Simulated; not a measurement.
# CsBi: from a guess to a relaxed structure, part 2 of 2

The task: take a trial cell of CsBi to zero force and stress.

DFT PBE, scalar-relativistic, plane waves, PAW.

## (4) Changing settings: mp_grid.shift [0.5, 0.5, 0.5]

Contents of input.yaml:

```yaml
crystal:
  lattice:
    - [4.5717044804, 0.0, 0.0]
    - [0.0, 4.5717044804, 0.0]
    - [0.0, 0.0, 4.5717044804]
  atoms:
    - { symbol: Cs, position: [0.0, 0.0, 0.0] }
    - { symbol: Bi, position: [0.5, 0.5, 0.5] }
basis:
  ecutwfc: 420
kpoints:
  mp_grid: { grid: [12, 12, 12], shift: [0.5, 0.5, 0.5] }
hamiltonian:
  xc: pbe
scf:
  occupations: { method: gaussian, width: 0.1 }
output:
  forces: true
  eigenvalues: true
  stress: true
```

Started as:

```sh
$ dft run input.yaml --threads 1 --pin off --max-ram 2048MiB --backend cpu --events-out ev --progress --plain --runs-dir out
```

Log, cut to the lines that bear on the results:

```text
Warning: RAYON_NUM_THREADS=1 ignored (pool sized by the plan → 1); use --threads N
[...]
Pseudopotentials: kind: paw
Pseudopotential: Cs, paw, valence charge 9, recommended cutoff 420 eV (normal), Cs.paw
Pseudopotential: Bi, paw, valence charge 15, recommended cutoff 420 eV (normal), Bi.paw
Functional definition: PBE
[...]
Crystal: 2 atoms, lattice volume = 95.551 Å³
Basis set: ecut = 420 eV, 1863 PW (Γ), exchange–correlation on 64×64×64 points (8 copies of the dense FFT grid, shifted against one another)
Bands: 16, of which v1, the nominal top of the filled ones, is band 12 counted from 1 (11 counted from 0)
Symmetry: 48 space group operations
Space group: Pm-3m (ITA 221), of the structure as read, at distance tolerance 4.6e-5 Å
k-points: 56 of 1728
[...]
SCF iter   1: F=—  HF=-18067.256554 eV  |F-HF|=—  |Δ(HF+E_count)|=         —  Δρ=5.42e-4  dr2=2.77e-4  ethr=1.77e-3  ⟨swp⟩=6.2  Hψ=5132  notcnv=0
[...]
SCF iter   6: F=-18067.256363 eV  HF=-18067.256363 eV  |F-HF|=3.29e-8  |Δ(HF+E_count)|=   8.18e-8  Δρ=4.43e-6  dr2=4.01e-8  ethr=4.17e-10  ⟨swp⟩=5.6  Hψ=3777  notcnv=0
[...]
SCF converged after 6 iterations
Free energy (F): -18067.256363 eV
[...]
E sigma→0 (E₀):  -18067.253236 eV
Entropy (-TS):   -0.006255 eV (-3.127 meV/atom)
Fermi energy:    5.963549 eV
[...]
--- Forces (eV/Å), atoms counted from 1 ---
  atom   1  Cs    -0.00000000     0.00000000     0.00000000
  atom   2  Bi     0.00000000    -0.00000000     0.00000000
[...]
--- Stress (GPa, compression-positive) ---
        0.001806       0.000000       0.000000
        0.000000       0.001806       0.000000
       -0.000000       0.000000       0.001806
  P = ⅓ Tr σ = 0.0018 GPa (0.018 kbar)
--- Band table (eV; the first three rows and the last of 56) ---
  k-point 0: bands = ["-16.2270", "-16.2270", "-16.2270", "-16.2196", "-16.2196", "-15.7071", "-4.1450", "-2.4600", "-2.4600", "-2.4291", "6.4934", "6.6252", "6.6252", "8.6117", "8.6117", "8.9101"]
[...]
```

Run time: 4.7 s. Hardware: 1 thread of Arm Neoverse V1, shared host; peak memory 0.38 GiB.

```csv
run,ending,energy change,pressure (GPa),gap (eV),force (eV/Å),cycles,time
step 3,converged,0,0.0,0.00,0.00,-,40 s
variant,converged,-4.0 meV/atom,0.0,0.00,0.00,6,4.7 s
```

Changing the k-point mesh moves the energy by -4.0 meV/atom. Sampling errors of the energy have no fixed sign.

## (5) Relaxation repeated from the relaxed cell

Contents of input.yaml:

```yaml
crystal:
  lattice:
    - [4.5717044804, 0.0, 0.0]
    - [0.0, 4.5717044804, 0.0]
    - [0.0, 0.0, 4.5717044804]
  atoms:
    - { symbol: Cs, position: [0.0, 0.0, 0.0] }
    - { symbol: Bi, position: [0.5, 0.5, 0.5] }
basis:
  ecutwfc: 420
kpoints:
  mp_grid: { grid: [12, 12, 12] }
hamiltonian:
  xc: pbe
scf:
  occupations: { method: gaussian, width: 0.1 }
output:
  forces: true
  stress: true
  eigenvalues: true
  write_density: true
  write_potential: true
  elf: true
  volumetric_format: npy
relax:
  adjacent_minimum: "off"
  f_tol: 0.01
  max_steps: 80
  cell: { stress_tol: 0.05 }
```

Started as:

```sh
$ dft run input.yaml --threads 1 --pin off --max-ram 2048MiB --backend cpu --events-out ev --progress --plain --runs-dir out
```

Log, cut to the lines that bear on the results:

```text
Warning: RAYON_NUM_THREADS=1 ignored (pool sized by the plan → 1); use --threads N
[...]
[... 4 set-up lines as earlier in the session ...]
[...]
Crystal: 2 atoms, lattice volume = 95.551 Å³
Basis set: ecut = 420 eV, 1863 PW (Γ), exchange–correlation on 64×64×64 points (8 copies of the dense FFT grid, shifted against one another)
Bands: 16, of which v1, the nominal top of the filled ones, is band 12 counted from 1 (11 counted from 0)
[... 2 set-up lines as earlier in the session ...]
k-points: 84 of 1728
[...]
SCF iter   1: F=—  HF=-18067.248632 eV  |F-HF|=—  |Δ(HF+E_count)|=         —  Δρ=5.58e-4  dr2=3.13e-4  ethr=1.77e-3  ⟨swp⟩=6.2  Hψ=7658  notcnv=0
[...]
--- Forces (eV/Å), atoms counted from 1 ---
  atom   1  Cs    -0.00000000     0.00000000     0.00000000
  atom   2  Bi     0.00000000     0.00000000    -0.00000000
[...]
--- Stress (GPa, compression-positive) ---
        0.001179       0.000000       0.000000
        0.000000       0.001179       0.000000
        0.000000       0.000000       0.001179
  P = ⅓ Tr σ = 0.0012 GPa (0.012 kbar)
--- Band table (eV; the first three rows and the last of 84) ---
  k-point 0: bands = ["-16.2254", "-16.2254", "-16.2254", "-16.2184", "-16.2184", "-15.7082", "-4.1338", "-2.4539", "-2.4539", "-2.4539", "6.6981", "6.6981", "6.6981", "8.4958", "8.4958", "8.6622"]
[...]
--- Relaxed structure (1 steps of the walk, 1 accepted, 1 SCFs on fresh bases) ---
  F+E_penalty+E_count = -18067.24842523 eV   max|allowed force component| = 1.036e-28 eV/Å   (the final SCF, on the basis selected at the relaxed cell)
  cell:  # Å, volume = 95.5508 Å³
    - [4.5717044804, 0.0, 0.0]
    - [0.0, 4.5717044804, 0.0]
    - [0.0, 0.0, 4.5717044804]
  atoms:
    - { symbol: Cs, position: [0.0, 0.0, 0.0] }
    - { symbol: Bi, position: [0.5, 0.5, 0.5] }
```

It took 18 s on 1 thread of Arm Neoverse V1, shared host; peak memory 0.43 GiB.

Relaxation path:

| step | energy from step 1 (eV/cell) | largest force component (eV/Å) | pressure (GPa) | volume (Å³) |
| --- | --- | --- | --- | --- |
| 1 | 0.0000 | 0.0000 | 0.00 | 95.55 |
| 2 | 0.0000 | 0.0000 | 0.00 | 95.55 |

Step 1 is the start. Step 2 repeats the geometry before it on a plane-wave basis chosen anew for that cell, so its energy need not be comparable with the rows above.

|  | before | after | change |
| --- | --- | --- | --- |
| a (Å) | 4.572 | 4.572 | 0.0 % |
| b (Å) | 4.572 | 4.572 | 0.0 % |
| c (Å) | 4.572 | 4.572 | 0.0 % |
| volume (Å³/atom) | 47.78 | 47.78 | 0.0 % |
| shortest distance (Å) | 3.959 | 3.959 | 0.0 % |
| space group (0.01 Å) | Pm-3m | Pm-3m | same |

The run keeps the 48 symmetry operations of the start, so it could not have lowered the symmetry.

Density in a lattice plane of the grid's cell (edges 4.57 and 4.57 Å, at 0.000 of the third edge), which holds Cs.

Ten even steps from '0' (-0.06 e/Å³) to '9' (1.11 e/Å³):
```
237997421000000012479973
779985321000000012358997
999864211000000011246899
876542110000000001124567
443321110000000001112334
221111000000000000011112
111100000000000000000111
000000000000000000000000
000000000000000000000000
000000000000000000000000
000000000000000000000000
000000000000000000000000
111100000000000000000111
221111000000000000011112
443321110000000001112334
876542110000000001124567
999864211000000011246899
779985321000000012358997
237997421000000012479973
015997421000000012479951
```
Columns run along the first of these edges and rows up along the second, over one cell in 24 and 20 even steps from the bottom left corner. Atoms in the plane (fractional): Cs at (0.00, 0.00).

ELF in the same plane.

Ten even steps from ' ' (0.01) to '@' (0.89):
```
    --%%@@@@@@##==..          ..==##@@@@@@%%--  
==++##@@@@@@%%**--..          ..--**%%@@@@@@##++
%%@@@@@@@@@@##==..              ..==##@@@@@@@@@@
@@@@@@@@@@##++::                  ::++##@@@@@@@@
@@@@@@%%**==::..        ..        ..::==**%%@@@@
####**==--..        ..........        ..--==**##
----::..          ....::::::....          ..::--
                ..::::::--::::::..              
              ..::::----------::::..            
            ....::::----------::::....          
              ..::::----------::::..            
                ..::::::--::::::..              
----::..          ....::::::....          ..::--
####**==--..        ..........        ..--==**##
@@@@@@%%**==::..        ..        ..::==**%%@@@@
@@@@@@@@@@##++::                  ::++##@@@@@@@@
%%@@@@@@@@@@##==..              ..==##@@@@@@@@@@
==++##@@@@@@%%**--..          ..--**%%@@@@@@##++
    --%%@@@@@@##==..          ..==##@@@@@@%%--  
    ::##@@@@@@##==..          ..==##@@@@@@##::  
```
Columns run along the first of these edges and rows up along the second, over one cell in 24 and 20 even steps from the bottom left corner. Atoms in the plane (fractional): Cs at (0.00, 0.00).

Both are smooth fields of the valence electrons: close to the nuclei they are not physical.

Maxima of ELF outside the ion cores: 0.52 beside Bi, off the lines to its neighbours, 1.5 Å from Bi.

## (6) What came out

The summary covers parts 1 to 2. Changes of volume or cell count from the first structure of part 1.

| quantity | value |
| --- | --- |
| symmetry at the end (tolerance 0.05 Å) | space group Pm-3m (No. 221) |
| conventional cell | a = 4.572 Å, b = 4.572 Å, c = 4.572 Å, α = 90.00°, β = 90.00°, γ = 90.00° |
| volume | 47.78 Å³/atom |
| energy over the elements | +0.04 eV/atom |
| gap on the mesh | none (metal) |

**Reading.** The space group Pm-3m (No. 221) is kept, and the volume per atom grows by 6.9 % from the first guess. The formation energy of this structure is too near zero to say whether it is bound against the elements. No finished test with a distortion of lower symmetry is shown, so the end may be a saddle point. Spin-orbit coupling is left out for Bi.
